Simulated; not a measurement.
# C₂H₆Si₂: one molecule under many settings

Aim: run C₂H₆Si₂ under a spread of inputs, and see what each costs and gives.

Method: the settings change from run to run; program: unnamed code, Gaussian basis.

**1. The geometry**

The structure was relaxed beforehand with PBE0-D4 in a triple-zeta def2 set.

10 atoms, charge 0, spin multiplicity 1.

Atoms are counted from 1 here; the program's logs count them from 0.

Bond lengths: Si1–C2 1.845 Å, Si1–H5 1.488 Å, Si1–H6 1.486 Å, Si1–H7 1.486 Å, C2–C3 1.336 Å, C2–Si4 1.828 Å, C3–Si4 1.799 Å, C3–H8 1.084 Å, Si4–H9 1.481 Å, Si4–H10 1.481 Å. Angles: C2–Si1–H5 111.4°, C2–Si1–H6 109.1°, C2–Si1–H7 109.1°, H5–Si1–H6 109.3°, H5–Si1–H7 109.3°, H6–Si1–H7 108.6°, Si1–C2–C3 139.4°, Si1–C2–Si4 153.3°, C3–C2–Si4 67.2°, C2–C3–Si4 69.5°, C2–C3–H8 134.5°, Si4–C3–H8 156.0°, C2–Si4–C3 43.2°, C2–Si4–H9 121.0°, C2–Si4–H10 121.0°, C3–Si4–H9 121.4°, C3–Si4–H10 121.4°, H9–Si4–H10 112.3°.

**2. RPBE/6-31G***

Options: charge -1, multiplicity 2, restricted open-shell orbitals, coordinates scaled by 1.05, D3(BJ) with three-body dispersion.

The input, in.yaml:

```yaml
crystal:
  periodic: [false, false, false]
  atoms:
    - {symbol: Si, position_ang: [-1.166072, 1.077854, -0.941171]}
    - {symbol: C, position_ang: [0.007656, -0.135591, 0.009858]}
    - {symbol: C, position_ang: [0.161020, -1.511781, 0.235528]}
    - {symbol: Si, position_ang: [1.510594, -0.540825, 1.133308]}
    - {symbol: H, position_ang: [-2.294949, 0.303822, -1.694681]}
    - {symbol: H, position_ang: [-1.811909, 2.067639, 0.077548]}
    - {symbol: H, position_ang: [-0.328224, 1.897839, -1.970830]}
    - {symbol: H, position_ang: [-0.404378, -2.441987, -0.096836]}
    - {symbol: H, position_ang: [1.450394, -0.298615, 2.668299]}
    - {symbol: H, position_ang: [2.963121, -0.472113, 0.582020]}
basis:
  gaussian: {orbitals: "6-31G*"}
total_charge: -1
magnetization: {spin_polarized: false, initial_magnetization: 1}
hamiltonian: {xc: {name: RPBE}, dispersion: d3bjatm}
output: {forces: true}
```

Run with:

```
dft run in.yaml --threads 2 --pin off --events-out ev --progress --plain --max-ram 4352MiB
```

What it wrote:

```text
Functional definition: RPBE
  name "RPBE"
  cite "Hammer, Hansen & Nørskov, Phys. Rev. B 59, 7413 (1999) doi:10.1103/PhysRevB.59.7413"
  cite "Perdew, Burke & Ernzerhof, Phys. Rev. Lett. 77, 3865 (1996) doi:10.1103/PhysRevLett.77.3865"
  parameter kappa = 0.804
  parameter beta = 0.06672455060314922
  exchange = rpbe_x(kappa = kappa, mu = beta*pi^2/3)
  correlation = pbe_c(beta = beta)
1002 factors; their error is unknown
mean field evaluation 1: about -17916.8065 eV, gradient 3.9e1 eV
mean field evaluation 2: about -17879.3644 eV, gradient 1.0e2 eV
mean field evaluation 4: about -17919.8905 eV, gradient 1.5e1 eV
mean field evaluation 8: about -17921.2379 eV, gradient 3.5e0 eV
mean field evaluation 16: about -17921.1921 eV, gradient 2.2e-1 eV
mean field evaluation 32: about -17921.1169 eV, gradient 3.9e-1 eV
mean field evaluation 64: about -17920.3350 eV, gradient 1.0e1 eV
mean field evaluation 96: about -17919.7025 eV, gradient 1.9e0 eV
mean field -17921.19221050 eV, -658.5916663156 hartree, gradient 6.3e-6 eV, S^2 0.750000; 10 other end points of the search recorded, 0 dependent functions left out
the calculation of the forces begins
reference -17921.19225336 eV, -658.5916678905 hartree; 24, 23 occupied and 56, 57 virtual orbitals, 1002 factors
Total energy: -17922.48545185 eV, -658.6391920586 hartree
Atom 0 at    -1.166072     1.077854    -0.941171 Å, force     1.933806    -2.102252     1.578542 eV/Å
Atom 1 at     0.007656    -0.135591     0.009858 Å, force    -1.117479     2.022028    -0.978839 eV/Å
Atom 2 at     0.161020    -1.511781     0.235528 Å, force     0.576287    -1.409280     0.532366 eV/Å
Atom 3 at     1.510594    -0.540825     1.133308 Å, force    -1.826343    -0.725595    -1.262599 eV/Å
Atom 4 at    -2.294949     0.303822    -1.694681 Å, force     0.407918     0.446122     0.257994 eV/Å
Atom 5 at    -1.811909     2.067639     0.077548 Å, force    -0.046230     0.312710    -0.692420 eV/Å
Atom 6 at    -0.328224     1.897839    -1.970830 Å, force    -0.643891     0.380060     0.134403 eV/Å
Atom 7 at    -0.404378    -2.441987    -0.096836 Å, force     0.820523     0.998788     0.513000 eV/Å
Atom 8 at     1.450394    -0.298615     2.668299 Å, force     0.297881    -0.001250    -0.524355 eV/Å
Atom 9 at     2.963121    -0.472113     0.582020 Å, force    -0.402472     0.078670     0.441908 eV/Å
Dipole moment:     0.024273     0.074351     0.011389 e Å
```

Run time: 9 s. Hardware: 2 threads of Arm Neoverse V2, shared host.

Largest force 3.264 eV/Å.

**3. PBE0-DH/def2-SVPD**

This run has unrestricted orbitals, atoms shaken by 0.08 Å.

The input, in.yaml:

```yaml
crystal:
  periodic: [false, false, false]
  atoms:
    - {symbol: Si, position_ang: [-1.038272, 1.107689, -0.760126]}
    - {symbol: C, position_ang: [-0.030949, -0.226192, -0.010022]}
    - {symbol: C, position_ang: [0.143724, -1.322615, 0.321990]}
    - {symbol: Si, position_ang: [1.336152, -0.520531, 0.988487]}
    - {symbol: H, position_ang: [-2.085242, 0.271502, -1.538180]}
    - {symbol: H, position_ang: [-1.720570, 2.122932, 0.014762]}
    - {symbol: H, position_ang: [-0.278264, 1.824040, -1.972100]}
    - {symbol: H, position_ang: [-0.424721, -2.263339, -0.127276]}
    - {symbol: H, position_ang: [1.531694, -0.163090, 2.467316]}
    - {symbol: H, position_ang: [2.739153, -0.405725, 0.674020]}
basis:
  gaussian: {orbitals: def2-SVPD}
magnetization: {spin_polarized: true, initial_magnetization: 0}
hamiltonian: {xc: {name: PBE0-DH}}
```

Launched as before.

What it wrote:

```text
Functional definition: PBE0-DH
  name "PBE0-DH"
  cite "Brémond & Adamo, J. Chem. Phys. 135, 024106 (2011) doi:10.1063/1.3604569"
  cite "Perdew, Burke & Ernzerhof, Phys. Rev. Lett. 77, 3865 (1996) doi:10.1103/PhysRevLett.77.3865"
  parameter a = 1/2
  parameter c = 1/8
  exchange = (1 - a)*pbe_x + a*exact_x
  correlation = (1 - c)*pbe_c + c*(mp2_os + mp2_ss)
1338 factors; integrals over basis functions are off by at most 9.2e-4 eV
mean field evaluation 1: about -17897.7790 eV, gradient 3.1e1 eV
mean field evaluation 2: about -17897.8871 eV, gradient 3.1e1 eV
mean field evaluation 4: about -17902.5643 eV, gradient 2.2e0 eV
mean field evaluation 8: about -17902.6006 eV, gradient 2.2e-1 eV
mean field evaluation 16: about -17902.6008 eV, gradient 2.5e-5 eV
mean field -17902.60083501 eV, -657.9084458678 hartree, gradient 6.8e-6 eV, S^2 0.000000; 0 other end points of the search recorded, 0 dependent functions left out
12 core orbitals not correlated: weight in the atoms' cores, before any rotation towards them, 1.000 or more for the frozen orbitals, at most 0.000 for the correlated occupied ones
reference -17902.60086034 eV, -657.9084467987 hartree; 11, 11 occupied and 113, 113 virtual orbitals, 1338 factors
second order -16.01053387 eV of doubles, -0.00000000 eV of singles
Total energy: -17904.60217707 eV, -657.9819938321 hartree
```

Run time: 5.5 s. Hardware: 2 threads of Arm Neoverse V2, shared host; peak memory 0.39 GiB.

⟨S²⟩ 0.000.

**4. BHLYP/def2-SVPD**

Options: multiplicity 3, D3(BJ) with three-body dispersion.

The input, in.yaml:

```yaml
crystal:
  periodic: [false, false, false]
  atoms:
    - {symbol: Si, position_ang: [-1.110544, 1.026528, -0.896353]}
    - {symbol: C, position_ang: [0.007291, -0.129135, 0.009389]}
    - {symbol: C, position_ang: [0.153353, -1.439791, 0.224313]}
    - {symbol: Si, position_ang: [1.438661, -0.515072, 1.079341]}
    - {symbol: H, position_ang: [-2.185666, 0.289354, -1.613982]}
    - {symbol: H, position_ang: [-1.725628, 1.969180, 0.073856]}
    - {symbol: H, position_ang: [-0.312594, 1.807466, -1.876981]}
    - {symbol: H, position_ang: [-0.385121, -2.325702, -0.092225]}
    - {symbol: H, position_ang: [1.381328, -0.284395, 2.541237]}
    - {symbol: H, position_ang: [2.822020, -0.449632, 0.554305]}
basis:
  gaussian: {orbitals: def2-SVPD}
magnetization: {spin_polarized: true, initial_magnetization: 2}
hamiltonian: {xc: {name: BHLYP}, dispersion: d3bjatm}
output: {forces: true}
```

Same command.

What it wrote:

```text
Functional definition: BHLYP
  name "BHLYP"
  cite "Becke, J. Chem. Phys. 98, 1372 (1993) doi:10.1063/1.464304"
  cite "Becke, Phys. Rev. A 38, 3098 (1988) doi:10.1103/PhysRevA.38.3098"
  cite "Lee, Yang & Parr, Phys. Rev. B 37, 785 (1988) doi:10.1103/PhysRevB.37.785"
  parameter a = 0.5
  exchange = (1 - a)*b88_x + a*exact_x
  correlation = lyp_c
1339 factors; integrals over basis functions are off by at most 9.0e-4 eV
mean field evaluation 1: about -17908.0387 eV, gradient 2.9e1 eV
mean field evaluation 2: about -17906.6483 eV, gradient 3.3e1 eV
mean field evaluation 4: about -17912.7025 eV, gradient 7.6e-1 eV
mean field evaluation 8: about -17912.7646 eV, gradient 9.8e-2 eV
mean field evaluation 16: about -17912.7648 eV, gradient 1.9e-3 eV
mean field evaluation 32: about -17912.7648 eV, gradient 1.1e-5 eV
mean field -17912.76481639 eV, -658.2819652941 hartree, gradient 6.6e-6 eV, S^2 2.010526; 4 other end points of the search recorded, 0 dependent functions left out
the calculation of the forces begins
reference -17912.76502661 eV, -658.2819730197 hartree; 24, 22 occupied and 112, 114 virtual orbitals, 1339 factors
Total energy: -17913.10452016 eV, -658.2944491775 hartree
Atom 0 at    -1.110544     1.026528    -0.896353 Å, force     0.779973     0.492529     0.530935 eV/Å
Atom 1 at     0.007291    -0.129135     0.009389 Å, force    -1.479566     1.227137    -1.181144 eV/Å
Atom 2 at     0.153353    -1.439791     0.224313 Å, force    -1.373174    -1.622779    -0.854736 eV/Å
Atom 3 at     1.438661    -0.515072     1.079341 Å, force     1.392985     0.254352     0.989798 eV/Å
Atom 4 at    -2.185666     0.289354    -1.613982 Å, force     0.236285    -0.167042     0.184769 eV/Å
Atom 5 at    -1.725628     1.969180     0.073856 Å, force    -0.110646     0.100897    -0.186432 eV/Å
Atom 6 at    -0.312594     1.807466    -1.876981 Å, force    -0.201800     0.110023    -0.058021 eV/Å
Atom 7 at    -0.385121    -2.325702    -0.092225 Å, force     0.732575    -0.451863     0.562811 eV/Å
Atom 8 at     1.381328    -0.284395     2.541237 Å, force     0.115952     0.019316    -0.138574 eV/Å
Atom 9 at     2.822020    -0.449632     0.554305 Å, force    -0.092583     0.037430     0.150593 eV/Å
Dipole moment:     0.266681    -0.095617     0.201072 e Å
```

Run time: 16 s. Hardware: 2 threads of Arm Neoverse V2, shared host; peak memory 0.45 GiB.

Largest force 2.291 eV/Å, dipole 1.67 D, ⟨S²⟩ 2.011.

**5. r2SCAN0/aug-cc-pVDZ**

Set apart from the defaults: density fitting with cc-pVTZ-jkfit, D3(BJ) with three-body dispersion, the search for lower states set to off.

in.yaml: that of step 4 with these lines changed.

```diff
@@ -14,5 +14,5 @@
 basis:
-  gaussian: {orbitals: def2-SVPD}
-magnetization: {spin_polarized: true, initial_magnetization: 2}
-hamiltonian: {xc: {name: BHLYP}, dispersion: d3bjatm}
+  gaussian: {orbitals: aug-cc-pVDZ, fitting: {mean_field: cc-pVTZ-jkfit}}
+hamiltonian: {xc: {name: r2SCAN0}, dispersion: d3bjatm}
+scf: {lower_state_search: off}
 output: {forces: true}
```

Launched as before.

What it wrote:

```text
Functional definition: r2SCAN0
  name "r2SCAN0"
  cite "Bursch, Neugebauer, Ehlert & Grimme, J. Chem. Phys. 156, 134105 (2022) doi:10.1063/5.0086040"
  cite "Furness, Kaplan, Ning, Perdew & Sun, J. Phys. Chem. Lett. 11, 8208 (2020) doi:10.1021/acs.jpclett.0c02405"
  cite "Furness, Kaplan, Ning, Perdew & Sun, J. Phys. Chem. Lett. 11, 9248 (2020) doi:10.1021/acs.jpclett.0c03077"
  parent r2scan
  parameter a = 0.25
  parameter k0 = 0.174
  parameter k1 = 0.065
  parameter a1 = 4.9479
  exchange = (1 - a)*r2scan_x(k0 = k0, k1 = k1, a1 = a1) + a*exact_x
  correlation = r2scan_c
these checks for a lower state are left out or cut short: stability, starts, cluster_reference, orbital_swaps, neighbouring_geometries, increment
580 factors; integrals over basis functions are off by at most 2.4e-1 eV
mean field evaluation 1: about -17914.3096 eV, gradient 5.2e1 eV
mean field evaluation 2: about -17905.5358 eV, gradient 7.3e1 eV
mean field evaluation 4: about -17921.5626 eV, gradient 2.7e0 eV
mean field evaluation 8: about -17921.5845 eV, gradient 2.1e-2 eV
mean field -17921.58447945 eV, -658.6060819337 hartree, gradient 4.2e-6 eV, S^2 0.000000; 0 other end points of the search recorded, 0 dependent functions left out
the calculation of the forces begins
reference -17921.58451559 eV, -658.6060832617 hartree; 23, 23 occupied and 131, 131 virtual orbitals, 580 factors
Total energy: -17921.66031977 eV, -658.6088690139 hartree
Atom 0 at    -1.110544     1.026528    -0.896353 Å, force    -0.141447     0.125284    -0.112960 eV/Å
Atom 1 at     0.007291    -0.129135     0.009389 Å, force    -0.084747     0.118833    -0.070890 eV/Å
Atom 2 at     0.153353    -1.439791     0.224313 Å, force    -0.157634    -0.278056    -0.091093 eV/Å
Atom 3 at     1.438661    -0.515072     1.079341 Å, force     0.412183     0.085932     0.291399 eV/Å
Atom 4 at    -2.185666     0.289354    -1.613982 Å, force    -0.059476    -0.052225    -0.038794 eV/Å
Atom 5 at    -1.725628     1.969180     0.073856 Å, force    -0.032024     0.056005     0.059311 eV/Å
Atom 6 at    -0.312594     1.807466    -1.876981 Å, force     0.050569     0.046475    -0.054435 eV/Å
Atom 7 at    -0.385121    -2.325702    -0.092225 Å, force    -0.057446    -0.108019    -0.032800 eV/Å
Atom 8 at     1.381328    -0.284395     2.541237 Å, force    -0.013174     0.008408     0.091589 eV/Å
Atom 9 at     2.822020    -0.449632     0.554305 Å, force     0.083198    -0.002636    -0.041326 eV/Å
Dipole moment:    -0.000151    -0.079010     0.006509 e Å
Checks for a lower state left out: stability, starts, cluster_reference, orbital_swaps, neighbouring_geometries, increment
```

Run time: 3.1 s. Hardware: 2 threads of Arm Neoverse V2, shared host.

Largest force 0.512 eV/Å, dipole 0.38 D.

**6. BHLYP/cc-pVTZ**

This run has a grid of angular degree 23.

in.yaml: that of step 5 with these lines changed.

```diff
@@ -14,5 +14,3 @@
 basis:
-  gaussian: {orbitals: aug-cc-pVDZ, fitting: {mean_field: cc-pVTZ-jkfit}}
-hamiltonian: {xc: {name: r2SCAN0}, dispersion: d3bjatm}
-scf: {lower_state_search: off}
-output: {forces: true}
+  gaussian: {orbitals: cc-pVTZ, final_grid: {core_spheres: 8, valence_spheres: 7, degree: 23}}
+hamiltonian: {xc: {name: BHLYP}}
```

Same command.

What it wrote:

```text
Functional definition: BHLYP
  name "BHLYP"
  cite "Becke, J. Chem. Phys. 98, 1372 (1993) doi:10.1063/1.464304"
  cite "Becke, Phys. Rev. A 38, 3098 (1988) doi:10.1103/PhysRevA.38.3098"
  cite "Lee, Yang & Parr, Phys. Rev. B 37, 785 (1988) doi:10.1103/PhysRevB.37.785"
  parameter a = 0.5
  exchange = (1 - a)*b88_x + a*exact_x
  correlation = lyp_c
1358 factors; their error is unknown
mean field evaluation 1: about -17920.2154 eV, gradient 4.3e1 eV
mean field evaluation 2: about -17919.1346 eV, gradient 4.5e1 eV
mean field evaluation 4: about -17924.6787 eV, gradient 1.4e0 eV
mean field evaluation 8: about -17924.6831 eV, gradient 1.4e-2 eV
mean field evaluation 16: about -17924.8567 eV, gradient 3.2e-5 eV
mean field -17924.85670440 eV, -658.7263339823 hartree, gradient 3.2e-5 eV, S^2 0.000000; 0 other end points of the search recorded, 0 dependent functions left out
reference -17924.85690326 eV, -658.7263412904 hartree; 23, 23 occupied and 189, 189 virtual orbitals, 1358 factors
Total energy: -17924.85690326 eV, -658.7263412904 hartree
```

Run time: 2 s. Hardware: 2 threads of Arm Neoverse V2, shared host; peak memory 0.35 GiB.

(Part 1 of 2 ends here.)
